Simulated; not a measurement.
# Fe7Co: one candidate structure, part 2 of 3

Aim: relax Fe7Co from this start, structure listed in a database for this formula (Im-3m, No. 229), and see where it ends.

DFT PBE, scalar-relativistic, plane waves, PAW.

### 3 Full relaxation

File input.yaml:

```yaml
crystal:
  lattice:
    - [-2.843091375, 2.843091375, 2.843091375]
    - [2.843091375, -2.843091375, 2.843091375]
    - [2.843091375, 2.843091375, -2.843091375]
  atoms:
    - { symbol: Fe, position: [0.0, 0.5, 0.5], spin: 2.66 }
    - { symbol: Fe, position: [0.5, 0.5, 0.0], spin: 2.66 }
    - { symbol: Fe, position: [0.5, 0.0, 0.5], spin: 2.66 }
    - { symbol: Fe, position: [0.0, 0.0, 0.5], spin: 2.79 }
    - { symbol: Fe, position: [0.0, 0.5, 0.0], spin: 2.79 }
    - { symbol: Fe, position: [0.5, 0.0, 0.0], spin: 2.79 }
    - { symbol: Fe, position: [0.5, 0.5, 0.5], spin: 2.79 }
    - { symbol: Co, position: [0.0, 0.0, 0.0], spin: 2.01 }
basis:
  ecutwfc: 420
kpoints:
  mp_grid: { grid: [10, 10, 10] }
hamiltonian:
  xc: pbe
scf:
  occupations: { method: gaussian, width: 0.1 }
output:
  forces: true
  stress: true
  eigenvalues: true
  populations: true
magnetization:
  spin_polarized: true
relax:
  adjacent_minimum: "off"
  f_tol: 0.01
  max_steps: 80
  cell: { stress_tol: 0.05 }
```

The run is started by

```sh
$ dft run input.yaml --threads 1 --pin off --max-ram 2560MiB --backend cpu --events-out ev --progress --plain --runs-dir out
```

Log:

```text
Warning: RAYON_NUM_THREADS=1 ignored (pool sized by the plan → 1); use --threads N
Engine: dft, x86_64-unknown-linux-gnu
Pseudopotentials: kind: paw
Pseudopotential: Fe, paw, valence charge 16, recommended cutoff 420 eV (normal), Fe.paw
Pseudopotential: Co, paw, valence charge 17, recommended cutoff 420 eV (normal), Co.paw
Functional definition: PBE
  parameter kappa = 0.804
  parameter beta = 0.06672455060314922
  exchange = pbe_x(kappa = kappa, mu = beta*pi^2/3)
  correlation = pbe_c(beta = beta)
Crystal: 8 atoms, lattice volume = 91.925 Å³
Basis set: ecut = 420 eV, 1865 PW (Γ), exchange–correlation on 72×72×72 points (8 copies of the dense FFT grid, shifted against one another)
Bands: 91, of which v1, the nominal top of the filled ones, is band 65 counted from 1 (64 counted from 0)
Symmetry: 48 space group operations
Space group: Im-3m (ITA 229), of the structure as read, at distance tolerance 4.5e-5 Å
Magnetic group: BNS 229.140 (UNI 1642), of the structure as read, at distance tolerance 4.5e-5 Å
k-points: 47 of 1000
Non-local potential: Fe, projectors of the file, l = 0: 3, l = 1: 2, l = 2: 3, l = 3: 1
Non-local potential: Co, projectors of the file, l = 0: 3, l = 1: 2, l = 2: 3, l = 3: 1
PAW form: soft (Blöchl's): semilocal exchange-correlation on the pseudo side does not see the compensation charge
PAW one-centre angular grid: Fe, 590 points (default); XC on 64 Gauss nodes
PAW one-centre angular grid: Co, 590 points (default); XC on 64 Gauss nodes
Initial density: superposition of atomic densities (chi_scale 0.1, normalization cell)
Starting moments: Σ|m| = 21.15 μB on 8 of 8 sites
Initial wavefunctions: pseudopotential atomic-orbital guess
Functional: x = pbe(κ = 0.804, μ = 0.2195149727645171), c = pbe(β = 0.06672455060314922)
SCF iter   1: F=—  HF=-36488.705193 eV  |F-HF|=—  |Δ(HF+E_count)|=         —  Δρ=7.60e-2 (↑5.59e-2 ↓7.60e-2)  dr2=9.22e0  dr2_m=5.36e-1  M=18.693 μB ∫|m|=19.069 μB  β_m=0.30  ethr=3.10e-3  ⟨swp⟩=4.7  Hψ=25900  notcnv=0  defer=179
Mixer restart at iter 1: flushing history
preconditioner: auto → Kerker (q_TF=auto, 2.887 Å⁻¹)  [metal: Δε(μ)=0.003 eV  Ē_g=8.235 eV  σ=0.100 eV  W_gap=0.02  n_scr=42 (ndim 8)  ℏωp=31.2 eV  f_vac=0.000  D(μ)=7.00/eV (n_scr^D=78)]
spin=Collinear: Kerker preconditioning applied to the charge; magnetization (m = ρ↑ − ρ↓) channel mixes plain (no charge-response kernel on spin).
SCF iter   2: F=—  HF=-36485.914990 eV  |F-HF|=—  |Δ(HF+E_count)|=    2.79e0  Δρ=3.85e-2 (↑1.55e-2 ↓3.85e-2)  dr2=1.17e0  dr2_m=3.67e-1  M=18.782 μB ∫|m|=19.328 μB  β_m=0.39  ethr=3.10e-3  ⟨swp⟩=2.4  Hψ=13692  notcnv=0  defer=1031
SCF iter   3: F=—  HF=-36487.700721 eV  |F-HF|=—  |Δ(HF+E_count)|=    1.79e0  Δρ=1.42e-2 (↑1.39e-2 ↓1.42e-2)  dr2=4.30e-2  dr2_m=1.33e-1  M=18.646 μB ∫|m|=19.427 μB  β_m=0.60  ethr=9.09e-4  ⟨swp⟩=2.0  Hψ=11232  notcnv=0  defer=1035
SCF iter   4: F=—  HF=-36489.458861 eV  |F-HF|=—  |Δ(HF+E_count)|=         —  Δρ=1.06e-2 (↑1.06e-2 ↓1.00e-2)  dr2=2.01e-1  dr2_m=1.21e-2  M=18.425 μB ∫|m|=19.379 μB  β_m=0.60  ethr=3.33e-5  ⟨swp⟩=2.3  Hψ=16716  notcnv=0  defer=1048
Mixer restart at iter 4: flushing history
SCF iter   5: F=—  HF=-36489.688672 eV  |F-HF|=—  |Δ(HF+E_count)|=   2.30e-1  Δρ=4.63e-3 (↑4.63e-3 ↓4.50e-3)  dr2=3.92e-2  dr2_m=2.10e-3  M=18.352 μB ∫|m|=19.350 μB  β_m=0.59  ethr=3.33e-5  ⟨swp⟩=2.0  Hψ=16811  notcnv=0  defer=1048
SCF iter   6: F=—  HF=-36489.716575 eV  |F-HF|=—  |Δ(HF+E_count)|=   2.79e-2  Δρ=4.28e-3 (↑3.46e-3 ↓4.28e-3)  dr2=3.70e-2  dr2_m=1.03e-3  M=18.329 μB ∫|m|=19.346 μB  β_m=0.65  ethr=3.04e-5  ⟨swp⟩=2.0  Hψ=16421  notcnv=0  defer=1048
SCF iter   7: F=—  HF=-36489.730427 eV  |F-HF|=—  |Δ(HF+E_count)|=   1.39e-2  Δρ=1.22e-3 (↑9.71e-4 ↓1.22e-3)  dr2=2.63e-3  dr2_m=6.92e-5  M=18.288 μB ∫|m|=19.338 μB  β_m=0.69  ethr=2.87e-5  ⟨swp⟩=2.0  Hψ=15865  notcnv=0  defer=1049
SCF iter   8: F=—  HF=-36489.730974 eV  |F-HF|=—  |Δ(HF+E_count)|=   5.47e-4  Δρ=1.64e-3 (↑1.64e-3 ↓9.97e-4)  dr2=2.18e-3  dr2_m=4.69e-4  M=18.258 μB ∫|m|=19.308 μB  β_m=0.69  ethr=2.04e-6  ⟨swp⟩=2.3  Hψ=12887  notcnv=0  defer=1049
SCF iter   9: F=—  HF=-36489.731225 eV  |F-HF|=—  |Δ(HF+E_count)|=   2.52e-4  Δρ=3.41e-4 (↑2.11e-4 ↓3.41e-4)  dr2=2.03e-4  dr2_m=2.19e-5  M=18.276 μB ∫|m|=19.321 μB  β_m=0.80  ethr=1.69e-6  ⟨swp⟩=2.0  Hψ=14627  notcnv=0  defer=1048
SCF iter  10: F=—  HF=-36489.731448 eV  |F-HF|=—  |Δ(HF+E_count)|=   2.23e-4  Δρ=9.34e-5 (↑6.88e-5 ↓9.34e-5)  dr2=9.72e-6  dr2_m=2.13e-6  M=18.268 μB ∫|m|=19.316 μB  β_m=0.73  ethr=1.57e-7  ⟨swp⟩=2.0  Hψ=11343  notcnv=0  defer=1048
SCF iter  11: F=—  HF=-36489.731449 eV  |F-HF|=—  |Δ(HF+E_count)|=   9.31e-7  Δρ=1.19e-4 (↑5.70e-5 ↓1.19e-4)  dr2=1.48e-5  dr2_m=1.98e-6  M=18.266 μB ∫|m|=19.315 μB  β_m=0.73  ethr=7.53e-9  ⟨swp⟩=2.0  Hψ=13581  notcnv=0  defer=1048
SCF iter  12: F=—  HF=-36489.731452 eV  |F-HF|=—  |Δ(HF+E_count)|=   2.76e-6  Δρ=8.63e-5 (↑4.86e-5 ↓8.63e-5)  dr2=9.56e-6  dr2_m=1.10e-6  M=18.266 μB ∫|m|=19.315 μB  β_m=0.87  ethr=7.53e-9  ⟨swp⟩=2.2  Hψ=12408  notcnv=0  defer=1048
SCF iter  13: F=—  HF=-36489.731452 eV  |F-HF|=—  |Δ(HF+E_count)|=   6.16e-7  Δρ=1.29e-5 (↑1.29e-5 ↓7.59e-6)  dr2=2.84e-7  dr2_m=1.61e-8  M=18.267 μB ∫|m|=19.316 μB  β_m=0.93  ethr=7.41e-9  ⟨swp⟩=2.0  Hψ=13081  notcnv=0  defer=1048
SCF iter  14: F=—  HF=-36489.731453 eV  |F-HF|=—  |Δ(HF+E_count)|=   1.65e-7  Δρ=4.14e-6 (↑4.14e-6 ↓3.27e-6)  dr2=2.50e-8  dr2_m=2.40e-9  M=18.267 μB ∫|m|=19.316 μB  β_m=0.97  ethr=2.20e-10  ⟨swp⟩=2.0  Hψ=12607  notcnv=0  defer=1048
SCF iter  15: F=-36489.731453 eV  HF=-36489.731453 eV  |F-HF|=1.44e-8  |Δ(HF+E_count)|=  1.60e-10  Δρ=2.94e-6 (↑2.94e-6 ↓2.05e-6)  dr2=1.62e-8  dr2_m=7.31e-10  M=18.267 μB ∫|m|=19.315 μB  ethr=1.94e-11  ⟨swp⟩=7.9  Hψ=38528  notcnv=0
SCF 1 converged in 15 iterations: F = -36489.731453 eV  dr2 = 1.62e-8
relax step   1: F+E_penalty+E_count = -36489.73145255 eV  Δ(F+E_penalty+E_count) = +0.000e0 eV  max|allowed force component| = 4.247e-29 eV/Å  Δτ_max = 0.0000 Å  P = -0.117 GPa  Ω = 91.925 Å³  (15 SCF iters, dr2 threshold 1.00e-7 eV, accepted)
[... 15 lines left out ...]
relax step   2: F+E_penalty+E_count = -36489.73149382 eV  Δ(F+E_penalty+E_count) = -4.127e-5 eV  max|allowed force component| = 4.303e-29 eV/Å  Δτ_max = 0.0000 Å  P = -0.050 GPa  Ω = 91.890 Å³  energy of the carried Pulay correction = +2.330e-5 eV  (7 SCF iters, dr2 threshold 3.42e-8 eV, accepted)
[... 10 lines left out ...]
relax step   3: F+E_penalty+E_count = -36489.73148474 eV  Δ(F+E_penalty+E_count) = +9.075e-6 eV  max|allowed force component| = 5.023e-29 eV/Å  Δτ_max = 0.0000 Å  P = -0.051 GPa  Ω = 91.890 Å³  stress off target by 5.06e-2 GPa  SCF on the basis re-selected at this cell (its energy is not comparable with the rows above)  (6 SCF iters)
[... 14 lines left out ...]
relax step   4: F+E_penalty+E_count = -36489.73150640 eV  Δ(F+E_penalty+E_count) = -2.166e-5 eV  max|allowed force component| = 4.240e-29 eV/Å  Δτ_max = 0.0000 Å  P = -0.001 GPa  Ω = 91.864 Å³  energy of the carried Pulay correction = +1.749e-5 eV  (8 SCF iters, dr2 threshold 6.41e-9 eV, accepted)
[... 13 lines left out ...]
relax step   5: F+E_penalty+E_count = -36489.73144288 eV  Δ(F+E_penalty+E_count) = +6.352e-5 eV  max|allowed force component| = 5.131e-29 eV/Å  Δτ_max = 0.0000 Å  P = +0.001 GPa  Ω = 91.864 Å³  stress off target by 7.64e-4 GPa  SCF on the basis re-selected at this cell (its energy is not comparable with the rows above)  (9 SCF iters)
basis re-selected at this cell: Δ(F+E_penalty+E_count) = +6.352e-5 eV, ΔP = +0.001 GPa vs the last step (what re-selecting the basis moved, of the pressure what is left beyond the Pulay correction that the steps carried, after the strain that the cell walked since its last selection, with what the two solves' SCF thresholds leave and, on support functions, any second-order correction that the steps lacked; it is no measure of the basis error at this ecutwfc). This SCF's stress stands 7.64e-4 GPa from its target on what of the cell is left free (relax.cell.stress_tol is 5.00e-2 GPa) and its largest allowed force component is 5.13e-29 eV/Å (relax.f_tol is 1.00e-2 eV/Å): within both
SCF converged after 9 iterations
Magnetization: 18.2572 μB (73.6286 up, 55.3714 down)
Absolute magnetization: 19.3056 μB (∫|ρ↑−ρ↓|, with the PAW one-centre terms)
Spin contamination: 0.3349 ħ² per cell (⟨S²⟩ above its minimum at these occupations)
Per-site moments (μB) at R_I (Å): [(2.3160175052872476, 1.0154301524574676), (2.3160175052872476, 1.0154301524574676), (2.3160175052872454, 1.0154301524574676), (2.4753103554779043, 1.0154301524574676), (2.4753103554779017, 1.0154301524574674), (2.475310355477905, 1.0154301524574676), (2.4753103554779066, 1.0154301524574676), (1.8301107654941293, 1.0154301524574674)]
Free energy (F): -36489.731443 eV
Harris-Foulkes:  -36489.731443 eV  (|F-HF|=0.00e0)
Internal energy: -36489.701997 eV  (E = F + TS)
E sigma→0 (E₀):  -36489.716720 eV
Entropy (-TS):   -0.029446 eV (-3.681 meV/atom)
Fermi energy:    18.260612 eV
--- Per-component energies (eV) ---
  E_band       = -1767.059237
  E_kinetic    = 2902.267130
  E_local      = -17466.755588  (includes V_loc(G=0)·N_el)
  E_nonlocal   = 1987.702579
  E_hartree    = 7329.454892
  E_xc         = -982.872328
  E_vxc        = -1265.965010  (∫ρ·V_xc dr)
  E_paw        = -11081.474289  (= ΣΔE_a)
  E_vpaw       = -2583.222698  (= ΣTr[D̂ρ^β])
  E_aug_tail   = 0.004525  (compensation charges beyond the density's cutoff)
  E_ewald      = -19178.028918
  E_smearing   = -0.029446  (= −TS)
  E_closure    = -0.000000  (closes the sum)
  Σ components = -36489.731443   (vs F -36489.731443, Δ=0.00e0)
--- Forces (eV/Å), atoms counted from 1 ---
  atom   1  Fe     0.00000000    -0.00000000     0.00000000
  atom   2  Fe     0.00000000     0.00000000    -0.00000000
  atom   3  Fe     0.00000000     0.00000000    -0.00000000
  atom   4  Fe     0.00000000    -0.00000000     0.00000000
  atom   5  Fe     0.00000000    -0.00000000     0.00000000
  atom   6  Fe     0.00000000    -0.00000000    -0.00000000
  atom   7  Fe     0.00000000    -0.00000000     0.00000000
  atom   8  Co    -0.00000000     0.00000000     0.00000000
  max |Σ_I F_I| component: 2.82e-28 eV/Å
--- Stress (GPa, compression-positive) ---
        0.000764      -0.000000       0.000000
        0.000000       0.000764       0.000000
       -0.000000      -0.000000       0.000764
  P = ⅓ Tr σ = 0.0008 GPa (0.008 kbar)
--- Band table (eV; the first three rows and the last of 94) ---
  k-point 0 ↑: bands = ["-77.9595", "-69.9604", "-69.9364", "-69.9364", "-69.9364", "-69.7210", "-69.7210", "-69.7146", "-41.2120", "-41.2120", "-41.2120", "-36.1071", "-36.1071", "-36.1071", "-36.1056", "-36.1056", "-36.1056", "-36.0175", "-36.0157", "-36.0157", "-36.0157", "-35.9124", "-35.9124", "-35.7249", "-35.7249", "-35.7249", "-35.6701", "-35.6701", "-35.6701", "-35.6688", "-35.6688", "-35.6688", "9.6818", "13.1755", "13.2389", "13.2389", "13.2710", "13.2710", "13.2710", "13.3613", "13.3613", "14.7036", "14.7036", "14.7036", "14.8090", "14.8090", "14.8090", "15.8141", "15.8141", "15.8141", "16.6839", "16.6839", "17.0720", "17.0720", "17.0720", "17.1410", "17.1410", "17.1502", "17.2030", "17.2030", "17.2030", "17.2867", "17.2867", "17.3826", "18.0721", "18.0721", "18.0721", "18.4355", "18.4355", "18.4355", "18.5391", "18.5391", "18.5391", "18.5599", "18.5599", "18.5599", "18.6495", "18.6495", "18.6495", "25.0145", "25.2954", "25.2954", "25.2954", "25.3601", "25.3601", "27.8682", "27.8682", "27.8682", "33.5874", "33.5874", "36.1009"]
[... 3 lines left out ...]
--- Relaxed structure (3 steps of the walk, 3 accepted, 2 SCFs on fresh bases) ---
  F+E_penalty+E_count = -36489.73144288 eV   max|allowed force component| = 5.131e-29 eV/Å   (the final SCF, on the basis selected at the relaxed cell)
  cell:  # Å, volume = 91.8642 Å³
    - [-2.8424672575252443, 2.8424672575252443, 2.8424672575252443]
    - [2.8424672575252443, -2.8424672575252443, 2.8424672575252443]
    - [2.8424672575252443, 2.8424672575252443, -2.8424672575252443]
  atoms:
    - { symbol: Fe, position: [2.586123710274206e-35, 0.5, 0.5] }
    - { symbol: Fe, position: [0.5, 0.5, 1.7119747440800887e-36] }
    - { symbol: Fe, position: [0.5, -1.338677895529879e-35, 0.5] }
    - { symbol: Fe, position: [0.0, 0.0, 0.5] }
    - { symbol: Fe, position: [0.0, 0.5, 0.0] }
    - { symbol: Fe, position: [0.5, 0.0, 0.0] }
    - { symbol: Fe, position: [0.5, 0.5, 0.5] }
    - { symbol: Co, position: [-2.446283754638001e-38, 4.548020495100839e-38, -8.613675251382677e-39] }
--- Löwdin populations: 8 sites ---
  site symbol       q [e]    m [muB]
     0     Fe     15.8020     2.3480
     1     Fe     15.8020     2.3480
     2     Fe     15.8020     2.3480
     3     Fe     15.7659     2.5071
     4     Fe     15.7659     2.5071
     5     Fe     15.7659     2.5071
     6     Fe     15.7659     2.5071
     7     Co     16.7074     1.7856
  spilling = 0.014132 (of n_electrons = 129.000000)
```

It took 4.2 min on 1 thread of Intel Xeon 6975P-C (Granite Rapids), shared host; peak memory 0.93 GiB.

Step by step:

```
step  energy from step 1 (eV/cell)  largest force component (eV/Å)  pressure (GPa)  volume (Å³)
   1                        0.0000                          0.0000           -0.12        91.92
   2                        0.0000                          0.0000           -0.05        91.89
   3                        0.0000                          0.0000           -0.05        91.89
   4                       -0.0001                          0.0000            0.00        91.86
   5                        0.0000                          0.0000            0.00        91.86
```

Step 1 is the start. Steps 3, 5 each repeat the geometry before them on a plane-wave basis chosen anew, so the energy can jump there without any move.

Lengths and angles in the start's conventional setting:

|  | before | after | change |
| --- | --- | --- | --- |
| a (Å) | 5.686 | 5.685 | 0.0 % |
| b (Å) | 5.686 | 5.685 | 0.0 % |
| c (Å) | 5.686 | 5.685 | 0.0 % |
| volume (Å³/atom) | 11.49 | 11.48 | -0.1 % |
| shortest distance (Å) | 2.462 | 2.462 | 0.0 % |
| space group (0.01 Å) | Im-3m | Im-3m | same |

The run keeps the 48 symmetry operations of the start, so it could not have lowered the symmetry.

By site:

| atom | moment in the atom's sphere (μB) | Löwdin electrons |
| --- | --- | --- |
| Fe1 | 2.32 | 15.80 |
| Fe2 | 2.32 | 15.80 |
| Fe3 | 2.32 | 15.80 |
| Fe4 | 2.48 | 15.77 |
| Fe5 | 2.48 | 15.77 |
| Fe6 | 2.48 | 15.77 |
| Fe7 | 2.48 | 15.77 |
| Co8 | 1.83 | 16.71 |

The Löwdin counts miss 1.82 of the 129 electrons, which the atomic orbitals do not span, so they are no charges.

(Continued in part 3 of 3.)
